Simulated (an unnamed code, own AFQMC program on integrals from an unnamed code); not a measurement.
**SbH3+ (doublet): AFQMC on the coupled-cluster ladder at scale of all distances = 1.000, def2-SVP**

Aim: compute SbH3+ (doublet) with auxiliary-field quantum Monte Carlo on the same integrals as coupled cluster, and set the energies side by side.

Program: unnamed code, Gaussian basis, and an in-house AFQMC program on its integrals; all values are calculated. Level of theory: def2-SVP, frozen cores. These are calculated values, not measurements.

Plan: PBE (unrestricted); r2SCAN (unrestricted); PBE0 (unrestricted); B3LYP (unrestricted); wB97M-V (unrestricted); B2PLYP (unrestricted); CCSD(T) on UHF; CCSDT(Q) on UHF; Phaseless AFQMC, CISD trial on UHF; Phaseless AFQMC, single-determinant trial on UHF; Free-projection AFQMC, CISD trial on UHF; Free-projection AFQMC, first-order trial on UHF; Free-projection AFQMC, CISD trial on UHF.

6 further runs of the same task are left out: 1 for a known fault of the program, 5 that didn't finish. Runs told in other sessions of the task aren't counted.

**1. What is computed**

The geometry derives from a PBE0/def2-TZVP stationary point (not a proven minimum). All distances are scaled together. No spin-orbit coupling is included. Elements past krypton take def2 core potentials.

4 atoms, charge 1, spin multiplicity 2.

Atoms are counted from 1 here; the program's logs count them from 0.

Bond lengths: Sb1–H2 1.676 Å, Sb1–H3 1.676 Å, Sb1–H4 1.676 Å. Angles: H2–Sb1–H3 110.3°, H2–Sb1–H4 110.3°, H3–Sb1–H4 110.3°.

**2. PBE (unrestricted)**

in.yaml reads:

```yaml
crystal:
  periodic: [false, false, false]
  atoms:
    - {symbol: Sb, position_ang: [0.000036, -0.000016, -0.012964]}
    - {symbol: H, position_ang: [1.587283, 0.013487, 0.526454]}
    - {symbol: H, position_ang: [-0.806950, 1.370107, 0.518114]}
    - {symbol: H, position_ang: [-0.784704, -1.381681, 0.521537]}
basis:
  gaussian: {orbitals: def2-SVP}
total_charge: 1
magnetization: {spin_polarized: true, initial_magnetization: 1}
hamiltonian: {xc: {name: PBE}}
output: {orbitals: {seedname: orbitals}}
```

Run with:

```
$ dft run in.yaml --threads 1 --pin off --events-out ev --progress --plain --max-ram 1382MiB
```

Output:

```text
Functional definition: PBE
  name "PBE"
  cite "Perdew, Burke & Ernzerhof, Phys. Rev. Lett. 77, 3865 (1996) doi:10.1103/PhysRevLett.77.3865"
  parent pbe
  parameter kappa = 0.804
  parameter beta = 0.06672455060314922
  exchange = pbe_x(kappa = kappa, mu = beta*pi^2/3)
  correlation = pbe_c(beta = beta)
490 factors; their error is unknown
mean field evaluation 1: about -6575.4330 eV, gradient 7.8e0 eV
mean field evaluation 2: about -6575.8538 eV, gradient 4.0e0 eV
mean field evaluation 4: about -6575.9708 eV, gradient 1.9e-1 eV
mean field evaluation 8: about -6575.9651 eV, gradient 1.3e-2 eV
mean field -6575.96506739 eV, -241.6622588775 hartree, gradient 1.2e-5 eV, S^2 0.750969; 0 other end points of the search recorded, 0 dependent functions left out
reference -6575.96509589 eV, -241.6622599248 hartree; 13, 12 occupied and 28, 29 virtual orbitals, 490 factors
Total energy: -6575.96509589 eV, -241.6622599248 hartree
```

Wall time 0.93 s (1 thread of Arm Neoverse V1, shared host).

From the report: ⟨S²⟩ of the determinant 0.751 (pure doublet: 0.75).

**3. r2SCAN (unrestricted)**

in.yaml: that of step 2 with these lines changed.

```diff
@@ -11,3 +11,2 @@
 magnetization: {spin_polarized: true, initial_magnetization: 1}
-hamiltonian: {xc: {name: PBE}}
-output: {orbitals: {seedname: orbitals}}
+hamiltonian: {xc: {name: r2SCAN}}
```

Launched as before.

Output:

```text
Functional definition: r2SCAN
  name "r2SCAN"
  cite "Furness, Kaplan, Ning, Perdew & Sun, J. Phys. Chem. Lett. 11, 8208 (2020) doi:10.1021/acs.jpclett.0c02405"
  cite "Furness, Kaplan, Ning, Perdew & Sun, J. Phys. Chem. Lett. 11, 9248 (2020) doi:10.1021/acs.jpclett.0c03077"
  parent r2scan
  parameter k0 = 0.174
  parameter k1 = 0.065
  parameter a1 = 4.9479
  exchange = r2scan_x(k0 = k0, k1 = k1, a1 = a1)
  correlation = r2scan_c
490 factors; their error is unknown
mean field evaluation 1: about -6578.4991 eV, gradient 6.4e0 eV
mean field evaluation 2: about -6578.7688 eV, gradient 3.0e0 eV
mean field evaluation 4: about -6578.8204 eV, gradient 6.0e-2 eV
mean field evaluation 8: about -6578.8153 eV, gradient 4.3e-3 eV
mean field -6578.81534578 eV, -241.7670046764 hartree, gradient 4.0e-5 eV, S^2 0.752294; 0 other end points of the search recorded, 0 dependent functions left out
reference -6578.81535565 eV, -241.7670050388 hartree; 13, 12 occupied and 28, 29 virtual orbitals, 490 factors
Total energy: -6578.81535565 eV, -241.7670050388 hartree
```

Run time: 2.4 s. Hardware: 1 thread of Arm Neoverse V1, shared host.

From the report: ⟨S²⟩ of the determinant 0.752 (pure doublet: 0.75).

**4. PBE0 (unrestricted)**

in.yaml: that of step 3 with these lines changed.

```diff
@@ -11,2 +11,3 @@
 magnetization: {spin_polarized: true, initial_magnetization: 1}
-hamiltonian: {xc: {name: r2SCAN}}
+hamiltonian: {xc: {name: PBE0}}
+output: {orbitals: {seedname: orbitals}}
```

The command is unchanged.

Output:

```text
Functional definition: PBE0
  name "PBE0"
  cite "Adamo & Barone, J. Chem. Phys. 110, 6158 (1999) doi:10.1063/1.478522"
  cite "Perdew, Burke & Ernzerhof, Phys. Rev. Lett. 77, 3865 (1996) doi:10.1103/PhysRevLett.77.3865"
  parent pbe
  parameter a = 0.25
  parameter kappa = 0.804
  parameter beta = 0.06672455060314922
  exchange = (1 - a)*pbe_x(kappa = kappa, mu = beta*pi^2/3) + a*exact_x
  correlation = pbe_c(beta = beta)
487 factors; integrals over basis functions are off by at most 4.8e-4 eV
mean field evaluation 1: about -6576.1839 eV, gradient 5.5e0 eV
mean field evaluation 2: about -6576.3781 eV, gradient 2.3e0 eV
mean field evaluation 4: about -6576.4035 eV, gradient 3.1e-1 eV
mean field evaluation 8: about -6576.4300 eV, gradient 1.3e-2 eV
mean field evaluation 16: about -6576.4300 eV, gradient 2.6e-5 eV
mean field -6576.42998857 eV, -241.6793444155 hartree, gradient 2.6e-5 eV, S^2 0.751322; 0 other end points of the search recorded, 0 dependent functions left out
reference -6576.43000989 eV, -241.6793451993 hartree; 13, 12 occupied and 28, 29 virtual orbitals, 487 factors
Total energy: -6576.43000989 eV, -241.6793451993 hartree
```

Wall time 1.3 s (1 thread of Arm Neoverse V1, shared host).

From the report: ⟨S²⟩ of the determinant 0.751 (pure doublet: 0.75).

**5. B3LYP (unrestricted)**

in.yaml: that of step 4 with these lines changed.

```diff
@@ -11,3 +11,2 @@
 magnetization: {spin_polarized: true, initial_magnetization: 1}
-hamiltonian: {xc: {name: PBE0}}
-output: {orbitals: {seedname: orbitals}}
+hamiltonian: {xc: {name: B3LYP}}
```

Same command.

Output, cut to the lines that bear on the results:

```text
Functional definition: B3LYP
  name "B3LYP"
  cite "Stephens, Devlin, Chabalowski & Frisch, J. Phys. Chem. 98, 11623 (1994) doi:10.1021/j100096a001"
  cite "Becke, Phys. Rev. A 38, 3098 (1988) doi:10.1103/PhysRevA.38.3098"
  cite "Lee, Yang & Parr, Phys. Rev. B 37, 785 (1988) doi:10.1103/PhysRevB.37.785"
  cite "Vosko, Wilk & Nusair, Can. J. Phys. 58, 1200 (1980) doi:10.1139/p80-159"
[...]
487 factors; integrals over basis functions are off by at most 4.8e-4 eV
[...]
mean field -6578.62708304 eV, -241.7600861481 hartree, gradient 1.5e-5 eV, S^2 0.750822; 0 other end points of the search recorded, 0 dependent functions left out
reference -6578.62726735 eV, -241.7600929215 hartree; 13, 12 occupied and 28, 29 virtual orbitals, 487 factors
Total energy: -6578.62726735 eV, -241.7600929215 hartree
```

It took 1.3 s on 1 thread of Arm Neoverse V1, shared host.

From the report: ⟨S²⟩ of the determinant 0.751 (pure doublet: 0.75).

**6. wB97M-V (unrestricted)**

in.yaml: that of step 5 with these lines changed.

```diff
@@ -11,2 +11,3 @@
 magnetization: {spin_polarized: true, initial_magnetization: 1}
-hamiltonian: {xc: {name: B3LYP}}
+hamiltonian: {xc: {name: wB97M-V}}
+output: {orbitals: {seedname: orbitals}}
```

The command is unchanged.

Output, cut to the lines that bear on the results:

```text
Functional definition: wB97M-V
  name "wB97M-V"
  cite "Mardirossian & Head-Gordon, J. Chem. Phys. 144, 214110 (2016) doi:10.1063/1.4952647"
  cite "Becke, J. Chem. Phys. 107, 8554 (1997) doi:10.1063/1.475007"
  cite "Vydrov & Van Voorhis, J. Chem. Phys. 133, 244103 (2010) doi:10.1063/1.3521275"
  # Of w^i u^j: cxij and so on, Table III.
[...]
  gx(w, u) = 1 - cx + cx01*u + cx10*w
  gss(w, u) = css00 + css04*u^4 + css10*w + css20*w^2 + css43*w^4*u^3
  gos(w, u) = cos00 + cos10*w + (cos20 + cos21*u)*w^2 + (cos60 + cos61*u)*w^6
[...]
      + integral(e_c_pw_mod_opposite_spin*gos(b97_w_opposite, b97_u_opposite)) + vv10(b, c)
487 factors; integrals over basis functions are off by at most 4.8e-4 eV
134 factors; integrals over basis functions are off by at most 6.3e-6 eV
[...]
mean field -6574.88539609 eV, -241.6225816889 hartree, gradient 1.0e-5 eV, S^2 0.751054; 0 other end points of the search recorded, 0 dependent functions left out
reference -6574.88542860 eV, -241.6225828835 hartree; 13, 12 occupied and 28, 29 virtual orbitals, 487 factors
Total energy: -6574.88542860 eV, -241.6225828835 hartree
```

It took 6 s on 1 thread of Arm Neoverse V1, shared host.

From the report: ⟨S²⟩ of the determinant 0.751 (pure doublet: 0.75).

**7. B2PLYP (unrestricted)**

in.yaml: that of step 6 with these lines changed.

```diff
@@ -11,3 +11,3 @@
 magnetization: {spin_polarized: true, initial_magnetization: 1}
-hamiltonian: {xc: {name: wB97M-V}}
-output: {orbitals: {seedname: orbitals}}
+hamiltonian: {xc: {name: B2PLYP}}
+correlation: {electrons: outside_noble_gas}
```

The command is unchanged.

Output, cut to the lines that bear on the results:

```text
Functional definition: B2PLYP
  name "B2PLYP"
  cite "Grimme, J. Chem. Phys. 124, 034108 (2006) doi:10.1063/1.2148954"
  cite "Becke, Phys. Rev. A 38, 3098 (1988) doi:10.1103/PhysRevA.38.3098"
  cite "Lee, Yang & Parr, Phys. Rev. B 37, 785 (1988) doi:10.1103/PhysRevB.37.785"
[...]
487 factors; integrals over basis functions are off by at most 4.8e-4 eV
[...]
mean field -6567.59307093 eV, -241.3545936823 hartree, gradient 1.6e-6 eV, S^2 0.751630; 0 other end points of the search recorded, 0 dependent functions left out
9 core orbitals not correlated: weight in the atoms' cores, before any rotation towards them, 0.999 or more for the frozen orbitals, at most 0.000 for the correlated occupied ones
reference -6567.59318811 eV, -241.3545979887 hartree; 4, 3 occupied and 28, 29 virtual orbitals, 487 factors
second order -2.95494210 eV of doubles, -0.00000000 eV of singles
Total energy: -6568.39102248 eV, -241.3839178608 hartree
```

Run time: 1.3 s. Hardware: 1 thread of Arm Neoverse V1, shared host.

From the report: ⟨S²⟩ of the determinant 0.752 (pure doublet: 0.75).

**8. CCSD(T) on UHF**

in.yaml: that of step 7 with these lines changed.

```diff
@@ -11,3 +11,2 @@
 magnetization: {spin_polarized: true, initial_magnetization: 1}
-hamiltonian: {xc: {name: B2PLYP}}
-correlation: {electrons: outside_noble_gas}
+correlation: {method: ccsd_t, electrons: outside_noble_gas, hamiltonian_folder: ham}
```

Same command.

Output, cut to the lines that bear on the results:

```text
Functional definition: HF
  name "HF"
  cite "Fock, Z. Phys. 61, 126 (1930) doi:10.1007/BF01340294"
  parent pbe
[...]
487 factors; integrals over basis functions are off by at most 4.8e-4 eV
[...]
mean field -6548.86585317 eV, -240.6663811232 hartree, gradient 8.4e-7 eV, S^2 0.753436; 0 other end points of the search recorded, 0 dependent functions left out
9 core orbitals not correlated: weight in the atoms' cores, before any rotation towards them, 0.999 or more for the frozen orbitals, at most 0.000 for the correlated occupied ones
reference -6548.86585317 eV, -240.6663811232 hartree; 4, 3 occupied and 28, 29 virtual orbitals, 487 factors
second order -2.33848049 eV of doubles, -0.00000000 eV of singles
cycle   1  -2.81101825 eV  change   -4.7e-1 eV  update   5.4e-2
[...]
cycle   9  -3.01561017 eV  change    4.2e-6 eV  update   5.8e-6
perturbative correction -0.05999618 eV, -0.0022048191 hartree
Total energy: -6551.94145952 eV, -240.7794075721 hartree
```

It took 0.81 s on 1 thread of Arm Neoverse V1, shared host.

From the report: ⟨S²⟩ of the determinant 0.753 (pure doublet: 0.75); correlation -3.0756 eV; T1 0.011; largest double amplitude 0.04.

This run also writes the integrals to the folder ham.

**9. CCSDT(Q) on UHF**

in.yaml: that of step 8 with these lines changed.

```diff
@@ -11,2 +11,2 @@
 magnetization: {spin_polarized: true, initial_magnetization: 1}
-correlation: {method: ccsd_t, electrons: outside_noble_gas, hamiltonian_folder: ham}
+correlation: {method: ccsdt_q, electrons: outside_noble_gas}
```

Same command.

Output, cut to the lines that bear on the results:

```text
Functional definition: HF
  name "HF"
  cite "Fock, Z. Phys. 61, 126 (1930) doi:10.1007/BF01340294"
  parent pbe
[...]
873 factors; integrals over basis functions are off by at most 1.6e-7 eV
[...]
mean field -6548.86592459 eV, -240.6663837480 hartree, gradient 7.8e-7 eV, S^2 0.753436; 0 other end points of the search recorded, 0 dependent functions left out
9 core orbitals not correlated: weight in the atoms' cores, before any rotation towards them, 0.999 or more for the frozen orbitals, at most 0.000 for the correlated occupied ones
reference -6548.86592459 eV, -240.6663837480 hartree; 4, 3 occupied and 28, 29 virtual orbitals, 873 factors
second order -2.33849288 eV of doubles, -0.00000000 eV of singles
cycle   1  -2.81101919 eV  change   -4.7e-1 eV  update   5.8e-2
[...]
cycle  13  -3.09317716 eV  change    5.8e-7 eV  update   2.2e-7
perturbative correction -0.00127730 eV, -0.0000469399 hartree
Total energy: -6551.96037905 eV, -240.7801028518 hartree
```

It took 8 s on 1 thread of Arm Neoverse V1, shared host.

From the report: ⟨S²⟩ of the determinant 0.753 (pure doublet: 0.75); correlation -3.0945 eV; T1 0.011; largest double amplitude 0.05.

(Continued in part 2 of 2.)
